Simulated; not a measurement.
# H₅InO₂SSi: a spread of methods and bases, part 2 of 2

Gaussian basis; the settings change from run to run. Earlier steps stand in the parts before.

## 6. BLYP/def2-SVPD

Set apart from the defaults: finite nuclei.

The input, in.yaml:

```yaml
crystal:
  periodic: [false, false, false]
  atoms:
    - {symbol: O, position_ang: [-1.802735, 2.163764, 1.569466]}
    - {symbol: In, position_ang: [-0.257545, 1.237264, 0.787332]}
    - {symbol: S, position_ang: [1.989654, 1.917895, 0.881344]}
    - {symbol: O, position_ang: [-0.764414, -0.431931, -0.154472]}
    - {symbol: Si, position_ang: [0.061056, -1.576267, -0.965026]}
    - {symbol: H, position_ang: [-2.616710, 1.683231, 1.393403]}
    - {symbol: H, position_ang: [2.380387, 0.842772, 0.171939]}
    - {symbol: H, position_ang: [-0.406751, -1.664086, -2.374870]}
    - {symbol: H, position_ang: [-0.109276, -2.906017, -0.319203]}
    - {symbol: H, position_ang: [1.526335, -1.266615, -0.989914]}
basis:
  gaussian: {orbitals: def2-SVPD, nuclear_model: gaussian}
hamiltonian: {xc: {name: BLYP}}
```

Run with:

```console
dft run in.yaml --threads 4 --pin off --events-out ev --progress --plain --max-ram 10444MiB
```

Output:

```text
Functional definition: BLYP
  name "BLYP"
  cite "Becke, Phys. Rev. A 38, 3098 (1988) doi:10.1103/PhysRevA.38.3098"
  cite "Lee, Yang & Parr, Phys. Rev. B 37, 785 (1988) doi:10.1103/PhysRevB.37.785"
  parameter beta = 0.0042
  parameter a = 0.04918
  parameter b = 0.132
  parameter c = 0.2533
  parameter d = 0.349
  exchange = b88_x(beta = beta)
  correlation = lyp_c(a = a, b = b, c = c, d = d)
1541 factors; their error is unknown
mean field evaluation 1: about -28035.7435 eV, gradient 9.8e1 eV
mean field evaluation 2: about -27828.9811 eV, gradient 2.6e2 eV
mean field evaluation 4: about -28050.4510 eV, gradient 3.3e1 eV
mean field evaluation 8: about -28053.9778 eV, gradient 5.2e-1 eV
mean field evaluation 16: about -28053.9399 eV, gradient 6.4e-4 eV
mean field -28053.93986988 eV, -1030.9632745746 hartree, gradient 2.5e-5 eV, S^2 0.000000; 0 other end points of the search recorded, 0 dependent functions left out
reference -28053.94029327 eV, -1030.9632901339 hartree; 36, 36 occupied and 133, 133 virtual orbitals, 1541 factors
Total energy: -28053.94029327 eV, -1030.9632901339 hartree
```

Wall time 1.6 s (4 threads of Intel Xeon Platinum 8488C, shared host); peak memory 0.25 GiB.

## 7. PBE/def2-mTZVPP

Options: atoms shaken by 0.03 Å, finite nuclei, D4 dispersion.

The input, in.yaml:

```yaml
crystal:
  periodic: [false, false, false]
  atoms:
    - {symbol: O, position_ang: [-1.795196, 2.203501, 1.541799]}
    - {symbol: In, position_ang: [-0.272697, 1.195132, 0.781486]}
    - {symbol: S, position_ang: [1.928131, 1.945448, 0.894351]}
    - {symbol: O, position_ang: [-0.795348, -0.438393, -0.103224]}
    - {symbol: Si, position_ang: [0.035368, -1.523938, -0.917151]}
    - {symbol: H, position_ang: [-2.630653, 1.666287, 1.443355]}
    - {symbol: H, position_ang: [2.385252, 0.881316, 0.141075]}
    - {symbol: H, position_ang: [-0.388592, -1.668451, -2.374369]}
    - {symbol: H, position_ang: [-0.094967, -2.876065, -0.307867]}
    - {symbol: H, position_ang: [1.509346, -1.236189, -0.988409]}
basis:
  gaussian: {orbitals: def2-mTZVPP, nuclear_model: gaussian}
hamiltonian: {xc: {name: PBE}, dispersion: d4}
```

Launched as before.

Output:

```text
Functional definition: PBE
  name "PBE"
  cite "Perdew, Burke & Ernzerhof, Phys. Rev. Lett. 77, 3865 (1996) doi:10.1103/PhysRevLett.77.3865"
  parent pbe
  parameter kappa = 0.804
  parameter beta = 0.06672455060314922
  exchange = pbe_x(kappa = kappa, mu = beta*pi^2/3)
  correlation = pbe_c(beta = beta)
1448 factors; their error is unknown
mean field evaluation 1: about -28037.3448 eV, gradient 9.8e1 eV
mean field evaluation 2: about -27885.7068 eV, gradient 2.5e2 eV
mean field evaluation 4: about -28050.7014 eV, gradient 3.5e1 eV
mean field evaluation 8: about -28053.7400 eV, gradient 4.5e-1 eV
mean field evaluation 16: about -28053.7145 eV, gradient 1.5e-4 eV
mean field -28053.71445305 eV, -1030.9549906591 hartree, gradient 3.9e-5 eV, S^2 0.000000; 0 other end points of the search recorded, 0 dependent functions left out
reference -28053.71451563 eV, -1030.9549929589 hartree; 36, 36 occupied and 127, 127 virtual orbitals, 1448 factors
Total energy: -28053.95815310 eV, -1030.9639464706 hartree
```

Run time: 1.1 s. Hardware: 4 threads of Intel Xeon Platinum 8488C, shared host.

## 8. CCSD/def2-SVPD

The input, in.yaml:

```yaml
crystal:
  periodic: [false, false, false]
  atoms:
    - {symbol: O, position_ang: [-1.802735, 2.163764, 1.569466]}
    - {symbol: In, position_ang: [-0.257545, 1.237264, 0.787332]}
    - {symbol: S, position_ang: [1.989654, 1.917895, 0.881344]}
    - {symbol: O, position_ang: [-0.764414, -0.431931, -0.154472]}
    - {symbol: Si, position_ang: [0.061056, -1.576267, -0.965026]}
    - {symbol: H, position_ang: [-2.616710, 1.683231, 1.393403]}
    - {symbol: H, position_ang: [2.380387, 0.842772, 0.171939]}
    - {symbol: H, position_ang: [-0.406751, -1.664086, -2.374870]}
    - {symbol: H, position_ang: [-0.109276, -2.906017, -0.319203]}
    - {symbol: H, position_ang: [1.526335, -1.266615, -0.989914]}
basis:
  gaussian: {orbitals: def2-SVPD}
hamiltonian: {xc: {name: HF}}
correlation: {method: ccsd}
```

Launched as before.

Output:

```text
Functional definition: HF
  name "HF"
  cite "Fock, Z. Phys. 61, 126 (1930) doi:10.1007/BF01340294"
  parent pbe
  exchange = exact_x
  correlation = 0
1740 factors; integrals over basis functions are off by at most 1.1e-3 eV
mean field evaluation 1: about -27969.5237 eV, gradient 5.5e1 eV
mean field evaluation 2: about -27969.6792 eV, gradient 5.5e1 eV
mean field evaluation 4: about -27975.7361 eV, gradient 3.6e0 eV
mean field evaluation 8: about -27975.8120 eV, gradient 3.5e-1 eV
mean field evaluation 16: about -27975.8127 eV, gradient 1.3e-6 eV
mean field -27975.81265425 eV, -1028.0921523568 hartree, gradient 1.3e-6 eV, S^2 0.000000; 0 other end points of the search recorded, 0 dependent functions left out
16 core orbitals not correlated: weight in the atoms' cores, before any rotation towards them, 1.000 or more for the frozen orbitals, at most 0.000 for the correlated occupied ones
reference -27975.81265425 eV, -1028.0921523568 hartree; 20, 20 occupied and 133, 133 virtual orbitals, 1740 factors
second order -20.20935339 eV of doubles, -0.00000000 eV of singles
cycle   1  -20.59253550 eV  change   -3.8e-1 eV  update   1.4e-1
cycle   2  -21.19854986 eV  change   -6.1e-1 eV  update   4.3e-2
cycle   3  -21.38594868 eV  change   -1.9e-1 eV  update   2.4e-2
cycle   4  -21.38117118 eV  change    4.8e-3 eV  update   5.7e-3
cycle   5  -21.37639849 eV  change    4.8e-3 eV  update   2.6e-3
cycle   6  -21.37718104 eV  change   -7.8e-4 eV  update   8.2e-4
cycle   7  -21.37700356 eV  change    1.8e-4 eV  update   3.4e-4
cycle   8  -21.37685645 eV  change    1.5e-4 eV  update   1.1e-4
cycle   9  -21.37688767 eV  change   -3.1e-5 eV  update   4.3e-5
Total energy: -27997.18954192 eV, -1028.8777384888 hartree
```

Run time: 11 s. Hardware: 4 threads of Intel Xeon Platinum 8488C, shared host; peak memory 1.9 GiB.

T1 0.015.

## 9. r2SCAN/def2-TZVP

Options: atoms shaken by 0.03 Å, a grid of angular degree 47, finite nuclei, high accuracy.

The input, in.yaml:

```yaml
crystal:
  periodic: [false, false, false]
  atoms:
    - {symbol: O, position_ang: [-1.770757, 2.125734, 1.620627]}
    - {symbol: In, position_ang: [-0.234819, 1.248122, 0.795955]}
    - {symbol: S, position_ang: [1.972637, 1.911376, 0.979182]}
    - {symbol: O, position_ang: [-0.774172, -0.470866, -0.119961]}
    - {symbol: Si, position_ang: [0.068941, -1.591082, -0.952234]}
    - {symbol: H, position_ang: [-2.631676, 1.683445, 1.393119]}
    - {symbol: H, position_ang: [2.408492, 0.839539, 0.169855]}
    - {symbol: H, position_ang: [-0.432825, -1.683083, -2.422466]}
    - {symbol: H, position_ang: [-0.111369, -2.929403, -0.299833]}
    - {symbol: H, position_ang: [1.490250, -1.250912, -0.993046]}
basis:
  gaussian: {orbitals: def2-TZVP, final_grid: {core_spheres: 20, valence_spheres: 16, degree: 47}, nuclear_model: gaussian}
hamiltonian: {xc: {name: r2SCAN}}
accuracy: high
output: {forces: true}
```

Launched as before.

Output:

```text
Functional definition: r2SCAN
  name "r2SCAN"
  cite "Furness, Kaplan, Ning, Perdew & Sun, J. Phys. Chem. Lett. 11, 8208 (2020) doi:10.1021/acs.jpclett.0c02405"
  cite "Furness, Kaplan, Ning, Perdew & Sun, J. Phys. Chem. Lett. 11, 9248 (2020) doi:10.1021/acs.jpclett.0c03077"
  parent r2scan
  parameter k0 = 0.174
  parameter k1 = 0.065
  parameter a1 = 4.9479
  exchange = r2scan_x(k0 = k0, k1 = k1, a1 = a1)
  correlation = r2scan_c
4052 factors; integrals over basis functions are off by at most 3.6e-8 eV
mean field evaluation 1: about -28051.8410 eV, gradient 9.1e1 eV
mean field evaluation 2: about -27936.0141 eV, gradient 2.3e2 eV
mean field evaluation 4: about -28064.8600 eV, gradient 2.2e1 eV
mean field evaluation 8: about -28066.1144 eV, gradient 2.4e-1 eV
mean field evaluation 16: about -28066.1046 eV, gradient 6.4e-4 eV
mean field -28066.10455108 eV, -1031.4103183633 hartree, gradient 3.3e-8 eV, S^2 0.000000; 0 other end points of the search recorded, 0 dependent functions left out
the calculation of the forces begins
reference -28066.10455266 eV, -1031.4103184212 hartree; 36, 36 occupied and 180, 180 virtual orbitals, 4052 factors
Total energy: -28066.10455266 eV, -1031.4103184212 hartree
Atom 0 at    -1.770757     2.125734     1.620627 Å, force    -1.506994    -0.320814    -0.143461 eV/Å
Atom 1 at    -0.234819     1.248122     0.795955 Å, force    -0.408759    -0.816282    -0.319496 eV/Å
Atom 2 at     1.972637     1.911376     0.979182 Å, force     0.999848    -0.886035    -0.811694 eV/Å
Atom 3 at    -0.774172    -0.470866    -0.119961 Å, force     0.132240     0.440570     0.134961 eV/Å
Atom 4 at     0.068941    -1.591082    -0.952234 Å, force    -1.072908    -0.286999    -0.741055 eV/Å
Atom 5 at    -2.631676     1.683445     1.393119 Å, force     1.240675     0.529175     0.275638 eV/Å
Atom 6 at     2.408492     0.839539     0.169855 Å, force    -0.453162     1.060155     0.820502 eV/Å
Atom 7 at    -0.432825    -1.683083    -2.422466 Å, force     0.342485     0.044629     0.957511 eV/Å
Atom 8 at    -0.111369    -2.929403    -0.299833 Å, force     0.110134     0.164444    -0.151607 eV/Å
Atom 9 at     1.490250    -1.250912    -0.993046 Å, force     0.616441     0.071156    -0.021298 eV/Å
Dipole moment:     0.072314     0.017423    -0.063726 e Å
```

Wall time 10 s (4 threads of Intel Xeon Platinum 8488C, shared host); peak memory 1.2 GiB.

Largest force 1.563 eV/Å, dipole 0.47 D.

## 10. All runs side by side

| level | charge | multiplicity | geometry | functions | energy (eV) | time |
| --- | --- | --- | --- | --- | --- | --- |
| B3LYP5/def2-TZVP | 0 | 1 | relaxed | 216 | -28063.313 | 9 s |
| PBEsol/def2-mTZVP | 1 | 2 | relaxed | 143 | -27992.500 | 13 s |
| r2SCAN/def2-SVP | 0 | 1 | relaxed | 115 | -28053.999 | 6.5 s |
| SPW92/def2-mTZVP | 0 | 1 | relaxed | 143 | -27959.164 | 1.2 s |
| BLYP/def2-SVPD | 0 | 1 | relaxed | 169 | -28053.940 | 1.6 s |
| PBE/def2-mTZVPP | 0 | 1 | shaken | 163 | -28053.958 | 1.1 s |
| CCSD/def2-SVPD | 0 | 1 | relaxed | 169 | -27997.190 | 11 s |
| r2SCAN/def2-TZVP | 0 | 1 | shaken | 216 | -28066.105 | 10 s |

## 11. What came out

The summary covers parts 1 to 2.

```
                                         quantity                    value
                                             runs                        8
                                         quickest   PBE/def2-mTZVPP, 1.1 s
                                          slowest  PBEsol/def2-mTZVP, 13 s
spread of total energies, same state and geometry                 104.1 eV
                  dipole, same state and geometry           0.56 to 0.68 D
```

In words: PBEsol/def2-mTZVP took 12 times as long as PBE/def2-mTZVPP. The jobs differ in tasks and options as well as level. The totals spread over 104 eV; they can't be compared across methods or bases. At the PBE0-D4/def2-TZVP geometry and in the same state, runs without warnings or point charges leave forces up to 0.89 eV/Å (SPW92/def2-mTZVP), against 1.6 eV/Å where the atoms were moved.
